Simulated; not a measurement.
# BN: a line through a two-coordinate scan

One line of a two-coordinate grid on BN (P6_3mc, No. 186; 4 atoms in the cell): c/a of the conventional cell at fixed volume is varied, at shift of B1 along [0 0 1] = 0.075 Å.

Program: an electronic-structure code. Level of theory: DFT LDA, scalar-relativistic, plane waves, PAW. These are calculated values, not measurements.

42 further runs of the same task are left out: 42 set aside as unsound or not needed.

**What is known from experiment.**

Q: What are the lattice constants?
A: High-resolution electron microscopy of a relaxed epitaxial film on c-plane sapphire gives approximately a = 2.58 Å and c = 4.29 Å [2]. The c value is unusually long, as bulk samples usually give about 4.2 Å. Zero-point motion lengthens both constants by roughly 0.01 Å over a static calculation, but it is present in film and bulk alike and so doesn't explain the excess.

Q: How stiff is it?
A: A Young's modulus of about 860 GPa is quoted from earlier work on a millimetre-size bulk crystal of 98% purity [2]. Nanoindentation of the sapphire-supported film along [0001], to a depth of only 15 nm, gives 339 GPa [2]. The film value lies even below the modulus of sapphire, roughly 400 GPa, so the substrate alone can't explain it; defects in the film may contribute. The bulk value is the better one for comparison with a perfect crystal.

Q: When does hexagonal BN transform?
A: On compression at room temperature, a Raman frequency drops abruptly near 13 GPa, with small hysteresis [1]. The authors believe that the new phase is wurtzite, citing earlier x-ray work and calculations [1]. This onset need not match a computed enthalpy crossing.

Q: How does the Raman mode then shift?
A: It rises by about 3.8 cm⁻¹/GPa above the transition [1].

Sources

[1] "Comparative High Pressure Raman Study of Boron Nitride Nanotubes and Hexagonal Boron Nitride" (2006, arXiv:cond-mat/0603223)
[2] "Chemically stabilized epitaxial wurtzite-BN thin film" (2018, arXiv:1801.09329)

The runs below aren't set against these values.

## 1. The starting structure

The structure is hexagonal, space group P6_3mc (No. 186). The conventional cell has a = 2.523 Å, b = 2.523 Å, c = 4.175 Å, α = 90.00°, β = 90.00°, γ = 120.00°. B (site symmetry 3m) is surrounded by 4 N at 1.55 to 1.56 Å. N (site symmetry 3m) is surrounded by 4 B at 1.55 to 1.56 Å.

As a file:

```xyz
4
Lattice="2.5233 0.0000 0.0000 -1.2617 2.1853 0.0000 0.0000 0.0000 4.1752" Properties=species:S:1:pos:R:3 pbc="T T T"
B     1.2617    0.7284    4.1740
B     0.0000    1.4568    2.0864
N     1.2617    0.7284    2.6107
N     0.0000    1.4568    0.5231
```

It goes back to an entry of the Materials Project, which need not be the stable form.

It is the result of an earlier relaxation at this level (volume 5.76 Å³/atom; gap on the mesh: 4.93 eV).

## 2. What is varied

Atoms count from 1 in the order of the input.

The energy is mapped over a free internal coordinate and the cell.

First coordinate, shift of B1 along [0 0 1], its symmetry partners moved as symmetry demands (measured in the relaxed cell): 9 values from −0.150 Å. Second coordinate, c/a of the conventional cell at fixed volume: 9 values from 1.324 to 1.986.

Nothing else is relaxed (all other coordinates fixed). Energies count from the relaxed crystal. Points are written as (first, second).

## 3. Point (0.075 Å, 1.324)

The input, input.yaml:

```yaml
crystal:
  lattice:
    - [2.7181838759, 0.0, 0.0]
    - [-1.359091938, 2.3540162887, 0.0]
    - [0.0, 0.0, 3.5980599965]
  atoms:
    - { symbol: B, position: [0.6666666667, 0.3333333333, 1.0176718777] }
    - { symbol: B, position: [0.3333333333, 0.6666666667, 0.5176718777] }
    - { symbol: "N", position: [0.6666666667, 0.3333333333, 0.625291269] }
    - { symbol: "N", position: [0.3333333333, 0.6666666667, 0.125291269] }
basis:
  ecutwfc: 520.0
kpoints:
  mp_grid: { grid: [12, 12, 6] }
hamiltonian:
  xc: lda
  pseudopotentials: { kind: paw }
scf:
  occupations: { method: gaussian, width: 0.05 }
output:
  forces: true
  stress: true
  eigenvalues: true
```

Started as:

```console
$ dft run input.yaml --threads 1 --pin off --max-ram 2048MiB --backend cpu --events-out ev --progress --plain --runs-dir out
```

Standard output, cut to the lines that bear on the results:

```text
Warning: RAYON_NUM_THREADS=1 ignored (pool sized by the plan → 1); use --threads N
[...]
Pseudopotentials: kind: paw
Pseudopotential: B, paw, valence charge 3, recommended cutoff 420 eV (normal), B.paw
Pseudopotential: N, paw, valence charge 5, recommended cutoff 420 eV (normal), N.paw
Functional definition: SPW92
[...]
Crystal: 4 atoms, lattice volume = 23.023 Å³
Basis set: ecut = 520 eV, 601 PW (Γ)
Bands: 12, of which v1, the nominal top of the filled ones, is band 8 counted from 1 (7 counted from 0)
Symmetry: 12 space group operations
Space group: P63mc (ITA 186), of the structure as read, at distance tolerance 2.8e-5 Å
k-points: 76 of 864 (time reversal used)
[...]
SCF iter   1: F=—  HF=-1050.484093 eV  |F-HF|=—  |Δ(HF+E_count)|=         —  Δρ=9.84e-3  dr2=9.56e-3  ethr=1.77e-3  ⟨swp⟩=5.9  Hψ=5066  notcnv=0
[...]
SCF iter   6: F=-1050.480051 eV  HF=-1050.480051 eV  |F-HF|=1.41e-11  |Δ(HF+E_count)|=   1.49e-9  Δρ=3.19e-6  dr2=6.68e-10  ethr=1.32e-10  ⟨swp⟩=1.8  Hψ=3053  notcnv=0
[...]
SCF converged after 6 iterations
Free energy (F): -1050.480051 eV
[...]
E sigma→0 (E₀):  -1050.480051 eV
Fermi energy:    13.633383 eV
[...]
--- Forces (eV/Å), atoms counted from 1 ---
  atom   1  B     -0.00000000    -0.00000000     0.57849538
  atom   2  B      0.00000000     0.00000000     0.57849538
  atom   3  N     -0.00000000     0.00000000    -0.57849079
  atom   4  N      0.00000000    -0.00000000    -0.57849079
[...]
--- Stress (GPa, compression-positive) ---
      -53.942212      -0.000000       0.000000
       -0.000000     -53.942212       0.000000
        0.000000       0.000000     165.879233
  P = ⅓ Tr σ = 19.3316 GPa (193.316 kbar)
--- Band table (eV; the first three rows and the last of 76) ---
  k-point 0: bands = ["-9.1304", "-2.6804", "1.3674", "7.4442", "7.4442", "11.3037", "11.4997", "11.4997", "17.0360", "18.0000", "18.0000", "20.6713"]
[...]
```

It took 4.5 s on 1 thread of Arm Neoverse N1, shared host; peak memory 0.3 GiB.

That is 601 meV/atom from the zero.

## 4. Point (0.075 Å, 1.406)

input.yaml, as its differences from that of step 3:

```diff
@@ -2,5 +2,5 @@
   lattice:
-    - [2.7181838759, 0.0, 0.0]
-    - [-1.359091938, 2.3540162887, 0.0]
-    - [0.0, 0.0, 3.5980599965]
+    - [2.6638252772, 0.0, 0.0]
+    - [-1.3319126386, 2.3069403613, 0.0]
+    - [0.0, 0.0, 3.7464038698]
   atoms:
```

Started as:

```console
$ dft run input.yaml --threads 1 --pin off --max-ram 2048MiB --backend cpu --events-out ev --progress --plain --runs-dir out
```

Standard output, cut to the lines that bear on the results:

```text
[...]
SCF converged after 6 iterations
Free energy (F): -1051.573020 eV
[...]
E sigma→0 (E₀):  -1051.573020 eV
Fermi energy:    14.076254 eV
[...]
--- Forces (eV/Å), atoms counted from 1 ---
  atom   1  B     -0.00000000     0.00000000    -0.65336270
  atom   2  B      0.00000000    -0.00000000    -0.65336270
  atom   3  N      0.00000000    -0.00000000     0.65336694
  atom   4  N      0.00000000     0.00000000     0.65336694
[...]
--- Stress (GPa, compression-positive) ---
      -43.438953       0.000000      -0.000000
        0.000000     -43.438953       0.000000
        0.000000       0.000000     113.306635
  P = ⅓ Tr σ = 8.8096 GPa (88.096 kbar)
--- Band table (eV; the first three rows and the last of 76) ---
  k-point 0: bands = ["-9.0794", "-3.1286", "1.0034", "7.9246", "7.9246", "11.3564", "11.3564", "11.7567", "18.1407", "18.4858", "18.4858", "20.9938"]
[...]
```

It took 4.4 s on 1 thread of Arm Neoverse N1, shared host; peak memory 0.29 GiB.

That is 327 meV/atom from the zero.

## 5. Grid point (0.075 Å, 1.489)

input.yaml, as its differences from that of step 4:

```diff
@@ -2,5 +2,5 @@
   lattice:
-    - [2.6638252772, 0.0, 0.0]
-    - [-1.3319126386, 2.3069403613, 0.0]
-    - [0.0, 0.0, 3.7464038698]
+    - [2.6135110804, 0.0, 0.0]
+    - [-1.3067555402, 2.2633669887, 0.0]
+    - [0.0, 0.0, 3.892040701]
   atoms:
@@ -23 +23,5 @@
   eigenvalues: true
+  write_density: true
+  write_potential: true
+  elf: true
+  volumetric_format: npy
```

Started as:

```console
$ dft run input.yaml --threads 1 --pin off --max-ram 2048MiB --backend cpu --events-out ev --progress --plain --runs-dir out
```

Standard output:

```text
Warning: RAYON_NUM_THREADS=1 ignored (pool sized by the plan → 1); use --threads N
Engine: dft, aarch64-unknown-linux-gnu
[... 4 set-up lines as earlier in the session ...]
  exchange = slater_x
  correlation = pw_c
Crystal: 4 atoms, lattice volume = 23.023 Å³
Basis set: ecut = 520 eV, 627 PW (Γ)
Bands: 12, of which v1, the nominal top of the filled ones, is band 8 counted from 1 (7 counted from 0)
[... 2 set-up lines as earlier in the session ...]
k-points: 76 of 864 (time reversal used)
Non-local potential: B, projectors of the file, l = 0: 2, l = 1: 2, l = 2: 1
Non-local potential: N, projectors of the file, l = 0: 2, l = 1: 2, l = 2: 1
PAW form: soft (Blöchl's): semilocal exchange-correlation on the pseudo side does not see the compensation charge
PAW frozen core: B, regenerated for the run's functional, and the local potential with it (the file was generated under x = pbe(κ = 0.804, μ = 0.2195149727645171), c = pbe(β = 0.06672455060314922))
PAW frozen core: N, regenerated for the run's functional, and the local potential with it (the file was generated under x = pbe(κ = 0.804, μ = 0.2195149727645171), c = pbe(β = 0.06672455060314922))
PAW one-centre angular grid: B, 110 points (default); XC on 64 Gauss nodes
PAW one-centre angular grid: N, 110 points (default); XC on 64 Gauss nodes
Initial density: superposition of atomic densities (neutral atoms: chi_scale 0, normalization atom), corrected by the library's trained network
Initial wavefunctions: pseudopotential atomic-orbital guess
Functional: x = slater, c = lda
SCF iter   1: F=—  HF=-1052.275697 eV  |F-HF|=—  |Δ(HF+E_count)|=         —  Δρ=8.84e-3  dr2=1.19e-2  ethr=1.77e-3  ⟨swp⟩=5.8  Hψ=4965  notcnv=0
preconditioner: auto → none  [insulator: Δε(μ)=4.921 eV  Ē_g=17.476 eV  σ=0.050 eV  W_gap=1.00  n_scr=2 (ndim 8)  ℏωp=31.0 eV  f_vac=0.000  D(μ)=0.00/eV (n_scr^D=0)  ε∞_Penn≈4.1]
SCF iter   2: F=—  HF=-1052.272178 eV  |F-HF|=—  |Δ(HF+E_count)|=   3.52e-3  Δρ=3.79e-3  dr2=1.09e-3  ethr=7.41e-5  ⟨swp⟩=2.9  Hψ=2232  notcnv=0
SCF iter   3: F=—  HF=-1052.271833 eV  |F-HF|=—  |Δ(HF+E_count)|=   3.46e-4  Δρ=1.59e-3  dr2=1.79e-4  ethr=6.82e-6  ⟨swp⟩=2.3  Hψ=1476  notcnv=0
SCF iter   4: F=—  HF=-1052.271786 eV  |F-HF|=—  |Δ(HF+E_count)|=   4.62e-5  Δρ=6.83e-4  dr2=3.34e-5  ethr=1.12e-6  ⟨swp⟩=1.0  Hψ=912  notcnv=0
SCF iter   5: F=—  HF=-1052.271776 eV  |F-HF|=—  |Δ(HF+E_count)|=   1.00e-5  Δρ=1.42e-4  dr2=1.45e-6  ethr=2.09e-7  ⟨swp⟩=1.7  Hψ=1288  notcnv=0
SCF iter   6: F=-1052.271776 eV  HF=-1052.271776 eV  |F-HF|=6.28e-9  |Δ(HF+E_count)|=   4.50e-7  Δρ=1.54e-5  dr2=1.61e-8  ethr=6.25e-10  ⟨swp⟩=6.1  Hψ=5548  notcnv=0
SCF 1 converged in 6 iterations: F = -1052.271776 eV  dr2 = 1.61e-8
SCF converged after 6 iterations
Free energy (F): -1052.271776 eV
Harris-Foulkes:  -1052.271776 eV  (|F-HF|=6.28e-9)
Internal energy: -1052.271776 eV  (E = F + TS)
E sigma→0 (E₀):  -1052.271776 eV
Fermi energy:    14.512357 eV
--- Per-component energies (eV) ---
  E_band       = 55.453671
  E_kinetic    = 373.737200
  E_local      = -351.871682  (includes V_loc(G=0)·N_el)
  E_nonlocal   = 117.946076
  E_hartree    = 98.091362
  E_xc         = -185.932673
  E_vxc        = -232.148655  (∫ρ·V_xc dr)
  E_paw        = -383.125724  (= ΣΔE_a)
  E_vpaw       = -48.392549  (= ΣTr[D̂ρ^β])
  E_aug_tail   = 0.000013  (compensation charges beyond the density's cutoff)
  E_ewald      = -721.368105
  E_core_change = 0.251757  (= ΣΔE_core)
  E_smearing   = -0.000000  (= −TS)
  E_closure    = 0.000000  (closes the sum)
  Σ components = -1052.271776   (vs F -1052.271776, Δ=0.00e0)
--- Forces (eV/Å), atoms counted from 1 ---
  atom   1  B      0.00000000    -0.00000000    -1.31641744
  atom   2  B      0.00000000     0.00000000    -1.31641744
  atom   3  N      0.00000000     0.00000000     1.31645062
  atom   4  N     -0.00000000    -0.00000000     1.31645062
  max |Σ_I F_I| component: 6.64e-5 eV/Å
--- Stress (GPa, compression-positive) ---
      -29.852364       0.000000       0.000000
        0.000000     -29.852364       0.000000
       -0.000000       0.000000      68.825431
  P = ⅓ Tr σ = 3.0402 GPa (30.402 kbar)
--- Band table (eV; the first three rows and the last of 76) ---
  k-point 0: bands = ["-9.0518", "-3.6356", "0.7550", "8.3608", "8.3608", "11.2389", "11.2389", "12.0059", "19.0017", "19.0017", "19.2470", "21.3008"]
  k-point 1: bands = ["-8.8518", "-4.5076", "1.9452", "8.5170", "8.5170", "10.9948", "10.9948", "11.3423", "19.2048", "19.2048", "19.2705", "20.8634"]
  k-point 2: bands = ["-8.2561", "-5.9772", "4.3299", "8.9638", "8.9638", "9.5191", "10.3783", "10.3783", "19.3682", "19.7962", "19.7962", "20.1239"]
  k-point 75: bands = ["-3.5887", "-3.5887", "2.2371", "2.2371", "3.5415", "3.5415", "9.4547", "9.4547", "21.4204", "21.4204", "22.9372", "22.9372"]
```

Run time: 6.8 s. Hardware: 1 thread of Arm Neoverse N1, shared host; peak memory 0.3 GiB.

Density in a lattice plane of the grid's cell (edges 2.61 and 3.89 Å, at 0.333 of the third edge), which holds B and N.

Values in e/Å³, 12 rows by 8 columns:
```
0.36 0.29 0.30 0.42 0.68 0.86 0.82 0.58
0.28 0.17 0.19 0.38 0.83 1.37 1.22 0.65
0.40 0.21 0.25 0.57 1.43 2.59 2.27 1.08
0.67 0.36 0.42 0.95 2.46 3.63 3.38 1.86
0.80 0.47 0.53 1.09 2.59 3.59 3.41 1.99
0.61 0.43 0.47 0.76 1.42 2.17 1.97 1.15
0.36 0.33 0.33 0.39 0.53 0.68 0.64 0.47
0.28 0.33 0.32 0.27 0.24 0.24 0.24 0.24
0.40 0.50 0.48 0.37 0.29 0.25 0.26 0.30
0.67 0.79 0.77 0.65 0.56 0.50 0.51 0.57
0.80 0.86 0.85 0.82 0.79 0.53 0.61 0.79
0.62 0.58 0.59 0.66 0.71 0.37 0.48 0.71
```
Columns run along the first of these edges and rows up along the second, over one cell in 8 and 12 even steps from the bottom left corner. Atoms in the plane (fractional): B at (0.67, 0.02), N at (0.67, 0.63).

ELF in the same plane.

Ten even steps from '0' (0.00) to '9' (0.91):
```
4444444321111234
2222222345666543
1100012579999753
2100124689999874
4211135788999876
6422357876545777
7533468873112588
8644578874113689
8643578987546899
7533468888778888
4322345677777776
2222222334454432
1233221111111111
2344332100000011
4555543221111123
6666665543223345
7777777753223467
8877788752102478
8777788741000368
7766676520000146
```
Columns run along the first of these edges and rows up along the second, over one cell in 16 and 20 even steps from the bottom left corner. Atoms in the plane (fractional): B at (0.67, 0.02), N at (0.67, 0.63).

Both are smooth fields of the valence electrons: close to the nuclei they are not physical.

The highest ELF values outside the cores: 0.92 on the B–N line, 0.7 Å from B.

That is 153 meV/atom from the zero.

## 6. The run at (0.075 Å, 1.655)

input.yaml, as its differences from that of step 5:

```diff
@@ -2,5 +2,5 @@
   lattice:
-    - [2.6135110804, 0.0, 0.0]
-    - [-1.3067555402, 2.2633669887, 0.0]
-    - [0.0, 0.0, 3.892040701]
+    - [2.5233274279, 0.0, 0.0]
+    - [-1.261663714, 2.1852656546, 0.0]
+    - [0.0, 0.0, 4.1752150364]
   atoms:
@@ -23,5 +23 @@
   eigenvalues: true
-  write_density: true
-  write_potential: true
-  elf: true
-  volumetric_format: npy
```

Started as:

```console
$ dft run input.yaml --threads 1 --pin off --max-ram 2048MiB --backend cpu --events-out ev --progress --plain --runs-dir out
```

Standard output, cut to the lines that bear on the results:

```text
[...]
SCF converged after 6 iterations
Free energy (F): -1052.759693 eV
[...]
E sigma→0 (E₀):  -1052.759693 eV
Fermi energy:    14.584038 eV
[...]
--- Forces (eV/Å), atoms counted from 1 ---
  atom   1  B      0.00000000    -0.00000000    -1.53494281
  atom   2  B     -0.00000000     0.00000000    -1.53494281
  atom   3  N     -0.00000000     0.00000000     1.53494822
  atom   4  N      0.00000000    -0.00000000     1.53494822
[...]
--- Stress (GPa, compression-positive) ---
        2.367226      -0.000000      -0.000000
        0.000000       2.367226       0.000000
       -0.000000       0.000000       2.361816
  P = ⅓ Tr σ = 2.3654 GPa (23.654 kbar)
--- Band table (eV; the first three rows and the last of 76) ---
  k-point 0: bands = ["-9.0615", "-4.6935", "0.4716", "9.1309", "9.1309", "11.1239", "11.1239", "11.9361", "19.5150", "20.0423", "20.0423", "21.4088"]
[...]
```

It took 4.5 s on 1 thread of Arm Neoverse N1, shared host; peak memory 0.3 GiB.

On the map this point reads 31 meV/atom.

## 7. Grid point (0.075 Å, 1.737)

input.yaml, as its differences from that of step 6:

```diff
@@ -2,5 +2,5 @@
   lattice:
-    - [2.5233274279, 0.0, 0.0]
-    - [-1.261663714, 2.1852656546, 0.0]
-    - [0.0, 0.0, 4.1752150364]
+    - [2.482611422, 0.0, 0.0]
+    - [-1.241305711, 2.1500045592, 0.0]
+    - [0.0, 0.0, 4.3132890846]
   atoms:
```

Started as:

```console
$ dft run input.yaml --threads 1 --pin off --max-ram 2048MiB --backend cpu --events-out ev --progress --plain --runs-dir out
```

Standard output, cut to the lines that bear on the results:

```text
[...]
SCF converged after 6 iterations
Free energy (F): -1052.661150 eV
[...]
E sigma→0 (E₀):  -1052.661150 eV
Fermi energy:    14.394998 eV
[...]
--- Forces (eV/Å), atoms counted from 1 ---
  atom   1  B     -0.00000000     0.00000000    -1.29147752
  atom   2  B      0.00000000    -0.00000000    -1.29147752
  atom   3  N      0.00000000    -0.00000000     1.29147480
  atom   4  N     -0.00000000     0.00000000     1.29147480
[...]
--- Stress (GPa, compression-positive) ---
       19.987875      -0.000000      -0.000000
       -0.000000      19.987875       0.000000
       -0.000000       0.000000     -21.769806
  P = ⅓ Tr σ = 6.0686 GPa (60.686 kbar)
--- Band table (eV; the first three rows and the last of 76) ---
  k-point 0: bands = ["-9.0957", "-5.2058", "0.3885", "9.4786", "9.4786", "11.1289", "11.1289", "11.6718", "18.1033", "20.5498", "20.5498", "22.4531"]
[...]
```

Run time: 4.1 s. Hardware: 1 thread of Arm Neoverse N1, shared host; peak memory 0.3 GiB.

That is 55 meV/atom from the zero.

## 8. The run at (0.075 Å, 1.820)

input.yaml, as its differences from that of step 7:

```diff
@@ -2,5 +2,5 @@
   lattice:
-    - [2.482611422, 0.0, 0.0]
-    - [-1.241305711, 2.1500045592, 0.0]
-    - [0.0, 0.0, 4.3132890846]
+    - [2.4444262472, 0.0, 0.0]
+    - [-1.2222131236, 2.1169352277, 0.0]
+    - [0.0, 0.0, 4.4491002125]
   atoms:
```

Started as:

```console
$ dft run input.yaml --threads 1 --pin off --max-ram 2048MiB --backend cpu --events-out ev --progress --plain --runs-dir out
```

Standard output, cut to the lines that bear on the results:

```text
[...]
SCF converged after 6 iterations
Free energy (F): -1052.390381 eV
[...]
E sigma→0 (E₀):  -1052.390381 eV
Fermi energy:    14.067883 eV
[...]
--- Forces (eV/Å), atoms counted from 1 ---
  atom   1  B     -0.00000000     0.00000000    -0.90525537
  atom   2  B     -0.00000000    -0.00000000    -0.90525537
  atom   3  N      0.00000000    -0.00000000     0.90525427
  atom   4  N     -0.00000000     0.00000000     0.90525427
[...]
--- Stress (GPa, compression-positive) ---
       38.246668       0.000000       0.000000
        0.000000      38.246668       0.000000
        0.000000       0.000000     -41.255218
  P = ⅓ Tr σ = 11.7460 GPa (117.460 kbar)
--- Band table (eV; the first three rows and the last of 76) ---
  k-point 0: bands = ["-9.1470", "-5.6944", "0.3257", "9.8089", "9.8089", "11.1728", "11.1728", "11.3000", "16.8139", "21.0434", "21.0434", "23.4672"]
[...]
```

Run time: 4.2 s. Hardware: 1 thread of Arm Neoverse N1, shared host; peak memory 0.3 GiB.

On the map this point reads 123 meV/atom.

(Part 1 of 2 ends here.)
